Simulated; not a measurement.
# NbN: response to strain

Aim: deform NbN (zz strain of +1 %) and compute stress, forces and field gradients with LAPW, PAW and all-electron datasets made for the crystal.

Method: DFT PBEsol, scalar-relativistic.

**1. The starting structure**

The structure is cubic, space group Fm-3m (No. 225). The conventional cell has a = 4.389 Å, b = 4.389 Å, c = 4.389 Å, α = 90.00°, β = 90.00°, γ = 90.00°. Nb (site symmetry m-3m) is surrounded by 6 N at 2.19 Å. N (site symmetry m-3m) has 6 Nb at 2.19 Å as nearest neighbours.

Coordinates:

```cif
data_structure
_symmetry_space_group_name_H-M 'Fm-3m'
_symmetry_Int_Tables_number 225
_cell_length_a 4.3890
_cell_length_b 4.3890
_cell_length_c 4.3890
_cell_angle_alpha 90.000
_cell_angle_beta 90.000
_cell_angle_gamma 90.000
_cell_volume 84.55
loop_
_atom_site_label
_atom_site_type_symbol
_atom_site_symmetry_multiplicity
_atom_site_Wyckoff_symbol
_atom_site_fract_x
_atom_site_fract_y
_atom_site_fract_z
_atom_site_occupancy
Nb1 Nb 4 b 0.50000 0.00000 0.00000 1
N1 N 4 a 0.00000 0.00000 0.00000 1
```

The file gives the conventional cell by its symmetry; the runs use the cell typed in the input.

Atoms are numbered in the order of the input: Nb1, N2.

**2. The deformed structure**

Space group Fm-3m before, I4/mmm after.

**3. LAPW, all electrons**

Contents of input.yaml:

```yaml
crystal:
  lattice:
    - [0.0, 2.1945, 2.216445]
    - [2.1945, 0.0, 2.216445]
    - [2.1945, 2.1945, 0.0]
  atoms:
    - { symbol: Nb, position: [0.5, 0.5, 0.5] }
    - { symbol: "N", position: [0.0, 0.0, 0.0] }
kpoints:
  mp_grid: { grid: [14, 14, 14] }
  band_path:
    path:
      - [0.0, 0.0, 0.0]
      - [0.0, 0.5, 0.5]
      - [0.25, 0.75, 0.5]
      - [0.0, 0.5, 0.0]
      - [0.0, 0.0, 0.0]
      - [0.5, 0.5, 0.0]
      - [0.3725370062, 0.6274629938, 0.0]
      - [-0.3725370062, 0.3725370062, 0.0]
      - [0.0, 0.0, 0.0]
    npoints: 5
scf:
  occupations: { method: fermi_dirac, width: 0.08 }
hamiltonian:
  xc: pbesol
  pseudopotentials: { kind: all_electron, lapw: { basis_error: 0.001 } }
output:
  forces: true
  stress: true
  eigenvalues: true
```

The run is started by

```console
dft run input.yaml --threads 1 --pin off --max-ram 3072MiB --backend cpu --events-out ev --progress --plain --runs-dir out
```

What it wrote, cut to the lines that bear on the results:

```text
LAPW: plane waves up to 9.090 Å⁻¹, error target 1.0e-3 eV per atom; small_component_spin mean_spin; N in spheres of 0.997 Å, 7 of its electrons in bands, Dirac shells []; Nb in spheres of 1.198 Å, 31 of its electrons in bands, Dirac shells []
[...]
Pseudopotentials: kind: all_electron
Pseudopotential: Nb, LAPW, valence charge 31, Koelling and Harmon's equation, gaussian nucleus
Pseudopotential: N, LAPW, valence charge 7, Koelling and Harmon's equation, gaussian nucleus
Functional definition: PBEsol
[...]
Crystal: 2 atoms, lattice volume = 21.348 Å³
Basis set: ecut = 314.795695323186 eV, 283 PW (Γ), FFT grids on a1−a2, a2, a3, exchange–correlation at level 2
Bands: 23, of which v1, the nominal top of the filled ones, is band 19 counted from 1 (18 counted from 0)
Symmetry: 16 space group operations
Space group: I4/mmm (ITA 139), of the structure as read, at distance tolerance 2.8e-5 Å
k-points: 244 of 2744
[...]
SCF iter   1: F=—  HF=-105379.104494 eV  |F-HF|=—  |Δ(HF+E_count)|=         —  Δρ=1.61e-1  dr2=6.91e0  ethr=1.82e-2  ⟨swp⟩=2.0  Hψ=67450  notcnv=0
[...]
the basis was enlarged: its passes take 164.4 KiB over the memory plan, 1 of 1 planned eigensolver slots
[...]
SCF iter   9: F=-105375.844540 eV  HF=-105375.844540 eV  |F-HF|=7.43e-8  |Δ(HF+E_count)|=   1.16e-6  Δρ=2.01e-5  dr2=7.95e-8  ethr=9.33e-9  ⟨swp⟩=2.0  Hψ=18427  notcnv=0
[...]
NSCF: frozen V_eff on 41 k-points
SCF converged after 9 iterations
Free energy (F): -105375.844540 eV
[...]
E sigma→0 (E₀):  -105375.833974 eV
Entropy (-TS):   -0.021132 eV (-10.566 meV/atom)
Fermi energy:    22.158341 eV
[...]
--- Forces (eV/Å), atoms counted from 1 ---
  atom   1  Nb     0.00000000     0.00000000     0.00000000
  atom   2  N      0.00000000     0.00000000    -0.00000000
[...]
--- Stress (GPa, compression-positive) ---
       -3.385850       0.000000       0.000000
        0.000000      -3.385850       0.000000
        0.000000       0.000000      -8.289429
  P = ⅓ Tr σ = -5.0204 GPa (-50.204 kbar)
--- Band table (eV; the first three rows and the last of 244) ---
[...]
```

Wall time 37 s (1 thread of Intel Xeon Platinum 8488C (Sapphire Rapids), shared host); peak memory 0.72 GiB.

This run gives: pressure -5.02 GPa; no gap.

**4. PAW with frozen cores**

Contents of input.yaml:

```yaml
crystal:
  lattice:
    - [0.0, 2.1945, 2.216445]
    - [2.1945, 0.0, 2.216445]
    - [2.1945, 2.1945, 0.0]
  atoms:
    - { symbol: Nb, position: [0.5, 0.5, 0.5] }
    - { symbol: "N", position: [0.0, 0.0, 0.0] }
kpoints:
  mp_grid: { grid: [14, 14, 14] }
scf:
  occupations: { method: fermi_dirac, width: 0.08 }
hamiltonian:
  xc: pbesol
  pseudopotentials: { kind: paw }
output:
  forces: true
  stress: true
  eigenvalues: true
  efg: { contact_densities: true }
```

The run is started by

```console
dft run input.yaml --threads 1 --pin off --max-ram 3072MiB --backend cpu --events-out ev --progress --plain --runs-dir out
```

What it wrote, cut to the lines that bear on the results:

```text
Nb: output.efg is read without spin–orbit coupling, which moves field gradients at and beside such atoms by some per cent and up to a factor of two; PAW files take it under magnetization.noncollinear and magnetization.spin_orbit
[...]
Pseudopotentials: kind: paw
Pseudopotential: Nb, paw, valence charge 13, recommended cutoff 420 eV (normal)
Pseudopotential: N, paw, valence charge 5, recommended cutoff 420 eV (normal)
[... 1 set-up line as earlier in the session ...]
[...]
Crystal: 2 atoms, lattice volume = 21.348 Å³
Basis set: ecut = 420 eV, 411 PW (Γ), exchange–correlation on 48×48×48 points (8 copies of the dense FFT grid, shifted against one another)
Bands: 13, of which v1, the nominal top of the filled ones, is band 9 counted from 1 (8 counted from 0)
[... 2 set-up lines as earlier in the session ...]
k-points: 244 of 2744
[...]
  atom   1  Nb     0.00000000    -0.00000000     0.00000000
  atom   2  N     -0.00000000     0.00000000    -0.00000000
[...]
--- Stress (GPa, compression-positive) ---
       -3.323992       0.000000       0.000000
        0.000000      -3.323992      -0.000000
        0.000000       0.000000      -8.236812
  P = ⅓ Tr σ = -4.9616 GPa (-49.616 kbar)
--- PAW observables at the nuclei: V_zz in 10²¹ V/m², potentials from the cell's mean, atoms counted from 1 ---
  atom   1  Nb V_zz =    +1.702879   η = 0.0000   by run symmetry: allowed
            electrostatic potential = -6145.291635 V   contact ρ = 540025.824249 e/Å³
  atom   2  N  V_zz =    +0.358180   η = 0.0000   by run symmetry: allowed
            electrostatic potential = -525.583947 V   contact ρ = 1404.380389 e/Å³
--- Band table (eV; the first three rows and the last of 244) ---
  k-point 0: bands = ["-35.9605", "-11.6602", "-11.6602", "-11.6580", "2.7844", "16.9707", "17.0154", "17.0154", "18.2233", "18.3365", "18.3365", "20.0746", "20.1993", "23.4612", "29.5992", "42.7915", "42.7915"]
[...]
```

It took 4.8 s on 1 thread of Intel Xeon Platinum 8488C (Sapphire Rapids), shared host; peak memory 0.44 GiB.

Result: pressure -4.96 GPa; no gap; Vzz Nb1 1.70 (η = 0.00), N2 0.36 (η = 0.00) (10²¹ V/m²).

**5. Datasets made for this crystal**

Changes to input.yaml since step 4:

```diff
@@ -14,3 +14,3 @@
   xc: pbesol
-  pseudopotentials: { kind: paw }
+  pseudopotentials: { kind: all_electron, datasets: crystal }
 output:
```

The run is started by

```console
dft run input.yaml --threads 1 --pin off --max-ram 3072MiB --backend cpu --events-out ev --progress --plain --runs-dir out
```

What it wrote, cut to the lines that bear on the results:

```text
[...]
band count auto-derived: 15 (N_el = 18.0; filled up to band 9; 13 by the electrons, moments and atoms)
Nb: output.efg is read without spin–orbit coupling, which moves field gradients at and beside such atoms by some per cent and up to a factor of two; PAW files take it under magnetization.noncollinear and magnetization.spin_orbit
[...]
[... 1 set-up line as earlier in the session ...]
Pseudopotential: Nb, paw, valence charge 13, recommended cutoff 360 eV (normal), Koelling and Harmon's equation, gaussian nucleus
Pseudopotential: N, paw, valence charge 5, recommended cutoff 360 eV (normal), Koelling and Harmon's equation, gaussian nucleus
[... 1 set-up line as earlier in the session ...]
[...]
Crystal: 2 atoms, lattice volume = 21.348 Å³
Basis set: ecut = 360 eV, 331 PW (Γ), exchange–correlation on 40×40×40 points (8 copies of the dense FFT grid, shifted against one another)
[...]
--- Forces (eV/Å), atoms counted from 1 ---
  atom   1  Nb     0.00000000     0.00000000     0.00000000
  atom   2  N     -0.00000000     0.00000000     0.00000000
[...]
--- Stress (GPa, compression-positive) ---
       -3.383859       0.000000       0.000000
        0.000000      -3.383859       0.000000
        0.000000       0.000000      -8.287283
  P = ⅓ Tr σ = -5.0183 GPa (-50.183 kbar)
--- PAW observables at the nuclei: V_zz in 10²¹ V/m², potentials from the cell's mean, atoms counted from 1 ---
  atom   1  Nb V_zz =    +1.759419   η = 0.0000   by run symmetry: allowed
            electrostatic potential = -6143.473492 V   contact ρ = 540080.771056 e/Å³
  atom   2  N  V_zz =    +0.357526   η = 0.0000   by run symmetry: allowed
            electrostatic potential = -524.810436 V   contact ρ = 1404.637374 e/Å³
--- Band table (eV; the first three rows and the last of 244) ---
  k-point 0: bands = ["-34.0930", "-9.7890", "-9.7890", "-9.7868", "4.6542", "18.8375", "18.8822", "18.8822", "20.0892", "20.2025", "20.2025", "21.9378", "22.0623", "25.3394"]
[...]
```

It took 15 s on 1 thread of Intel Xeon Platinum 8488C (Sapphire Rapids), shared host; peak memory 0.64 GiB.

In short: pressure -5.02 GPa; no gap; Vzz Nb1 1.76 (η = 0.00), N2 0.36 (η = 0.00) (10²¹ V/m²).

**6. Stress and forces compared**

Stress (GPa, compression positive):

```tsv
method	xx	yy	zz	yz	xz	xy
LAPW	-3.39	-3.39	-8.29	0.00	0.00	0.00
PAW	-3.32	-3.32	-8.24	0.00	0.00	0.00
crystal datasets	-3.38	-3.38	-8.29	0.00	0.00	0.00
```

| method | pressure (GPa) | Vzz Nb1 (10²¹ V/m²) | Vzz N2 (10²¹ V/m²) | SCF cycles, all passes |
| --- | --- | --- | --- | --- |
| LAPW | -5.02 | – | – | 9 |
| PAW | -4.96 | 1.70 | 0.36 | 6 |
| crystal datasets | -5.02 | 1.76 | 0.36 | 8 |

**7. Results**

| quantity | value |
| --- | --- |
| pressure | LAPW -5.02, PAW -4.96, crystal datasets -5.02 GPa |
| largest shear or deviatoric stress (LAPW) | 3.27 GPa |

In words: The largest part of the stress beyond the pressure is 3.27 GPa in size, in the zz component; the atoms are carried along and not relaxed. No run of the undeformed cell stands beside it, so the pressure holds what the given cell had before the change. PAW: stress within 0.06 GPa of LAPW. Crystal datasets: stress within 0.01 GPa of LAPW.
